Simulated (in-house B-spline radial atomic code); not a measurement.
**Es⁷⁷⁺: excited configurations**

How much energy does it take to promote electrons of Es⁷⁷⁺ to other shells? Each configuration is solved by itself and compared with the reference.

Program: in-house B-spline radial atomic code version 1. Level of theory: Dirac-Hartree-Fock, average of configuration, Fermi nucleus, basis-set limit. These are calculated values, not measurements, unless marked.

### 1 What is computed

```
element       : einsteinium (Z = 99)
charge        : +77
electrons     : 22
configuration : [Ar] 3d4
Hamiltonian   : Dirac-Coulomb
nucleus       : Fermi, rms radius 5.850 fm
```

The outer shells:

[Ar] 3d4
```
[Ar] core
3d [↑ ][↑ ][↑ ][↑ ][  ]
```

The boxes draw the filling by Hund's rule, which heavy ions in jj coupling don't follow; these runs average over all states of the configuration.

Settings of the run:

```ini
Z = 99
electrons = 22.0
configuration = [Ar] 3d4
hamiltonian = dirac
method = hf
spin_polarised = False
nucleus = fermi
rms_radius = 5.850476623640732
mass_number = 252
atomic_mass = 252.082979173
speed_of_light = 137.035999084
```

This reference run was done before. Its total energy is -27020.587372 hartree, and its levels are (the highest eight at most):

| orbital | occupation | energy (eV) | <r> (bohr) |
| --- | --- | --- | --- |
| 2s1/2 | 2 | -33268.1 | 0.05001 |
| 2p1/2 | 2 | -32397.8 | 0.04006 |
| 2p3/2 | 4 | -26778.0 | 0.05103 |
| 3s1/2 | 2 | -12694.1 | 0.1263 |
| 3p1/2 | 2 | -12327.5 | 0.1177 |
| 3p3/2 | 4 | -10867.3 | 0.1349 |
| 3d3/2 | 1.6 | -10417.4 | 0.1149 |
| 3d5/2 | 2.4 | -10124.8 | 0.1199 |

### 2 Run with [Ar] 3d3 4p1

Changes to the settings of step 1:

```diff
@@ -2,3 +2,3 @@
 electrons = 22.0
-configuration = [Ar] 3d4
+configuration = [Ar] 3d3 4p1
 hamiltonian = dirac
```

From the run's result record (rounded, not every field):

```text
{
  "status": "converged",
  "iterations": 7,
  "energy [hartree]": {"total": -26865.5156296, "kinetic": 35923.1968698, "nuclear": -65310.8336401, "coulomb": 2801.47330447, "exact_exchange": -279.35216372},
  "breit [hartree]": {"gaunt": 47.21376, "retardation": -4.514976, "frequency_dependence": -1.385298},
  "qed [hartree]": {"self_energy": 46.45023, "uehling": -13.10299, "wichmann_kroll": 0.7538935},
  "recoil [hartree]": 0.03685147,
  "total_with_corrections [hartree]": -26790.0641494,
  "orbitals [hartree, bohr; first row names the columns]": [
    ["name", "occ", "eps", "<r>"],
    ["1s1/2", 2.0, -5366.3174, 0.012199],
    ["2s1/2", 2.0, -1226.6638, 0.049996],
    ["2p1/2", 2.0, -1194.7086, 0.040043],
    ["2p3/2", 4.0, -988.12415, 0.051003],
    ["3s1/2", 2.0, -469.04725, 0.12603],
    ["3p1/2", 2.0, -455.70434, 0.11736],
    ["3p3/2", 4.0, -401.71637, 0.13453],
    ["3d3/2", 1.2, -385.81584, 0.11442],
    ["3d5/2", 1.8, -374.97053, 0.11939],
    ["4p1/2", 0.33333, -234.66103, 0.23643],
    ["4p3/2", 0.66667, -214.50475, 0.26016]
  ],
  "sum_r [bohr^k]": {"-1": 659.9722, "1": 2.037852, "2": 0.2966364},
  "energy_minus_base [hartree]": 155.071742,
  "energy_minus_base_with_corrections [hartree]": 155.022539
}
```

Run time: 0.34 s. Hardware: 1 thread, shared host.

energy_minus_base is the energy less that of the reference run.

### 3 Configuration [Ar] 3d3 5s1

Changes to the settings of step 2:

```diff
@@ -2,3 +2,3 @@
 electrons = 22.0
-configuration = [Ar] 3d3 4p1
+configuration = [Ar] 3d3 5s1
 hamiltonian = dirac
```

Main fields:

```text
{
  "status": "converged",
  "iterations": 7,
  "energy [hartree]": {"total": -26790.8009048, "kinetic": 35852.5530969, "nuclear": -65132.4386241, "coulomb": 2767.68584472, "exact_exchange": -278.601222291},
  "breit [hartree]": {"gaunt": 47.00497, "retardation": -4.477305, "frequency_dependence": -1.367829},
  "qed [hartree]": {"self_energy": 46.54241, "uehling": -13.13807, "wichmann_kroll": 0.7556414},
  "recoil [hartree]": 0.03696454,
  "total_with_corrections [hartree]": -26715.4441241,
  "orbitals [hartree, bohr; first row names the columns]": [
    ["name", "occ", "eps", "<r>"],
    ["1s1/2", 2.0, -5368.395, 0.012199],
    ["2s1/2", 2.0, -1228.4467, 0.049986],
    ["2p1/2", 2.0, -1196.4988, 0.040037],
    ["2p3/2", 4.0, -989.84256, 0.050995],
    ["3s1/2", 2.0, -470.43945, 0.12596],
    ["3p1/2", 2.0, -457.06205, 0.1173],
    ["3p3/2", 4.0, -403.01199, 0.13444],
    ["3d3/2", 1.2, -387.22255, 0.11433],
    ["3d5/2", 1.8, -376.35762, 0.1193],
    ["5s1/2", 1.0, -146.50333, 0.39872]
  ],
  "sum_r [bohr^k]": {"-1": 658.1711, "1": 2.183359, "2": 0.4023565},
  "energy_minus_base [hartree]": 229.786467,
  "energy_minus_base_with_corrections [hartree]": 229.642564
}
```

Run time: 0.33 s. Hardware: 1 thread, shared host.

### 4 [Ar] 3d3 6s1

Changes to the settings of step 3:

```diff
@@ -2,3 +2,3 @@
 electrons = 22.0
-configuration = [Ar] 3d3 5s1
+configuration = [Ar] 3d3 6s1
 hamiltonian = dirac
```

Main fields:

```text
{
  "status": "converged",
  "iterations": 7,
  "energy [hartree]": {"total": -26742.9126612, "kinetic": 35788.3912743, "nuclear": -65000.7007558, "coulomb": 2747.6544592, "exact_exchange": -278.257638957},
  "breit [hartree]": {"gaunt": 46.941, "retardation": -4.468019, "frequency_dependence": -1.368906},
  "qed [hartree]": {"self_energy": 46.48167, "uehling": -13.12042, "wichmann_kroll": 0.7546992},
  "recoil [hartree]": 0.03688167,
  "total_with_corrections [hartree]": -26667.6557633,
  "orbitals [hartree, bohr; first row names the columns]": [
    ["name", "occ", "eps", "<r>"],
    ["1s1/2", 2.0, -5369.5177, 0.012199],
    ["2s1/2", 2.0, -1229.4285, 0.049985],
    ["2p1/2", 2.0, -1197.524, 0.040035],
    ["2p3/2", 4.0, -990.83793, 0.050992],
    ["3s1/2", 2.0, -471.27862, 0.12594],
    ["3p1/2", 2.0, -457.93637, 0.11728],
    ["3p3/2", 4.0, -403.85981, 0.13441],
    ["3d3/2", 1.2, -388.10386, 0.1143],
    ["3d5/2", 1.8, -377.23098, 0.11927],
    ["6s1/2", 1.0, -98.614204, 0.59243]
  ],
  "sum_r [bohr^k]": {"-1": 656.84, "1": 2.376745, "2": 0.6165933},
  "energy_minus_base [hartree]": 277.67471,
  "energy_minus_base_with_corrections [hartree]": 277.430925
}
```

Run time: 0.37 s. Hardware: 1 thread, shared host.

Radial density 4πr²n(r) and radial functions P(r) = rR(r):

```
r (bohr)      4πr²n   3d5/2    6s1/2
 0.00118      41.60  0.0001   0.2493
 0.00175      64.44  0.0004   0.3035
 0.00260      94.43  0.0014   0.3539
 0.00385      127.2  0.0041   0.3837
 0.00571      153.0  0.0122   0.3659
 0.00845      158.6  0.0350   0.2628
  0.0125      143.9  0.0964   0.0428
  0.0186      137.9  0.2534  -0.2787
  0.0275      167.0  0.6011  -0.5371
  0.0407      176.7  1.2598  -0.4301
  0.0603      117.4  2.2029   0.2159
  0.0894      98.80  2.9537   0.7502
   0.132      95.70  2.6967  -0.0188
   0.196      28.20  1.3955  -0.9361
   0.291      1.676  0.3108   0.6926
   0.430     0.1729  0.0206   0.4063
   0.638      2.965  0.0002  -1.7218
   0.945     0.2540  0.0000  -0.5038
    1.40  0.0001388  0.0000  -0.0118
    2.07  4.173e-10  0.0000   0.0000
```

On the record's full grid the radial density has clear maxima near r = 0.0069, 0.034, 0.11, 0.64 bohr.

### 5 Configuration [Ne] 3s2 3p5 3d4 4p1

Changes to the settings of step 4:

```diff
@@ -2,3 +2,3 @@
 electrons = 22.0
-configuration = [Ar] 3d3 6s1
+configuration = [Ne] 3s2 3p5 3d4 4p1
 hamiltonian = dirac
```

Main fields:

```text
{
  "status": "converged",
  "iterations": 7,
  "energy [hartree]": {"total": -26824.5091631, "kinetic": 35811.5583153, "nuclear": -65163.0853446, "coulomb": 2800.74640164, "exact_exchange": -273.728535379},
  "breit [hartree]": {"gaunt": 46.734, "retardation": -4.461451, "frequency_dependence": -1.346786},
  "qed [hartree]": {"self_energy": 46.32648, "uehling": -13.08639, "wichmann_kroll": 0.7526689},
  "recoil [hartree]": 0.0367962,
  "total_with_corrections [hartree]": -26749.5538467,
  "orbitals [hartree, bohr; first row names the columns]": [
    ["name", "occ", "eps", "<r>"],
    ["1s1/2", 2.0, -5367.2357, 0.012198],
    ["2s1/2", 2.0, -1226.3098, 0.049987],
    ["2p1/2", 2.0, -1194.4776, 0.040062],
    ["2p3/2", 4.0, -987.72413, 0.051044],
    ["3s1/2", 2.0, -468.36076, 0.12609],
    ["3p1/2", 1.6667, -455.49305, 0.11735],
    ["3p3/2", 3.3333, -401.60389, 0.13451],
    ["3d3/2", 1.6, -385.20621, 0.11451],
    ["3d5/2", 2.4, -374.39884, 0.11948],
    ["4p1/2", 0.33333, -234.53319, 0.23658],
    ["4p3/2", 0.66667, -214.39124, 0.26033]
  ],
  "sum_r [bohr^k]": {"-1": 658.4796, "1": 2.027175, "2": 0.2934367},
  "energy_minus_base [hartree]": 196.078209,
  "energy_minus_base_with_corrections [hartree]": 195.532841
}
```

Run time: 0.38 s. Hardware: 1 thread, shared host.

### 6 Configuration [Ne] 3s2 3p5 3d4 4f1

Changes to the settings of step 5:

```diff
@@ -2,3 +2,3 @@
 electrons = 22.0
-configuration = [Ne] 3s2 3p5 3d4 4p1
+configuration = [Ne] 3s2 3p5 3d4 4f1
 hamiltonian = dirac
```

Main fields:

```text
{
  "status": "converged",
  "iterations": 7,
  "energy [hartree]": {"total": -26798.9099026, "kinetic": 35754.357444, "nuclear": -65084.0726703, "coulomb": 2804.29440164, "exact_exchange": -273.489077997},
  "breit [hartree]": {"gaunt": 46.43798, "retardation": -4.416654, "frequency_dependence": -1.330505},
  "qed [hartree]": {"self_energy": 46.27744, "uehling": -13.08081, "wichmann_kroll": 0.7522427},
  "recoil [hartree]": 0.03691867,
  "total_with_corrections [hartree]": -26724.2332983,
  "orbitals [hartree, bohr; first row names the columns]": [
    ["name", "occ", "eps", "<r>"],
    ["1s1/2", 2.0, -5367.8254, 0.012197],
    ["2s1/2", 2.0, -1226.2685, 0.049975],
    ["2p1/2", 2.0, -1194.5412, 0.040052],
    ["2p3/2", 4.0, -987.64937, 0.05103],
    ["3s1/2", 2.0, -467.91212, 0.1261],
    ["3p1/2", 1.6667, -455.04176, 0.11737],
    ["3p3/2", 3.3333, -401.1555, 0.13454],
    ["3d3/2", 1.6, -384.81991, 0.11451],
    ["3d5/2", 2.4, -374.00248, 0.11949],
    ["4f5/2", 0.42857, -196.3827, 0.21829],
    ["4f7/2", 0.57143, -194.84989, 0.22124]
  ],
  "sum_r [bohr^k]": {"-1": 657.6814, "1": 1.994807, "2": 0.274926},
  "energy_minus_base [hartree]": 221.677469,
  "energy_minus_base_with_corrections [hartree]": 220.85339
}
```

Wall time 0.46 s (1 thread, shared host).

### 7 The excitation energies

| net move | configuration | energy above the reference (eV) | with Breit, QED, recoil (eV) | largest <r> (bohr) |
| --- | --- | --- | --- | --- |
| 3d → 4p | [Ar] 3d3 4p1 | 4219.72 | 4218.38 | 0.260 |
| 3p → 4p | [Ne] 3s2 3p5 3d4 4p1 | 5335.56 | 5320.72 | 0.260 |
| 3p → 4f | [Ne] 3s2 3p5 3d4 4f1 | 6032.15 | 6009.73 | 0.221 |
| 3d → 5s | [Ar] 3d3 5s1 | 6252.81 | 6248.89 | 0.399 |
| 3d → 6s | [Ar] 3d3 6s1 | 7555.91 | 7549.28 | 0.592 |

Quantum defects of the promoted electron, δ = n − ζ/√(−2ε) with ζ = 78 and ε its orbital energy in hartree:

| promotion | δ |
| --- | --- |
| 3d → 4p | 0.292 |
| 3p → 4p | 0.291 |
| 3p → 4f | 0.055 |
| 3d → 5s | 0.443 |
| 3d → 6s | 0.446 |

What this shows: At the bottom stands 3d → 4p (4219.72 eV), at the top 3d → 6s (7555.91 eV). Of those tabulated, the defect is largest for 6s (0.45) and least for 4f (0.06); at this charge much of the defect is relativistic. Two partly filled shells share a symmetry and can mix in the average, which may lower the energy, for: 3p → 4p. These are averages over configurations, without correlation, not spectroscopic levels.
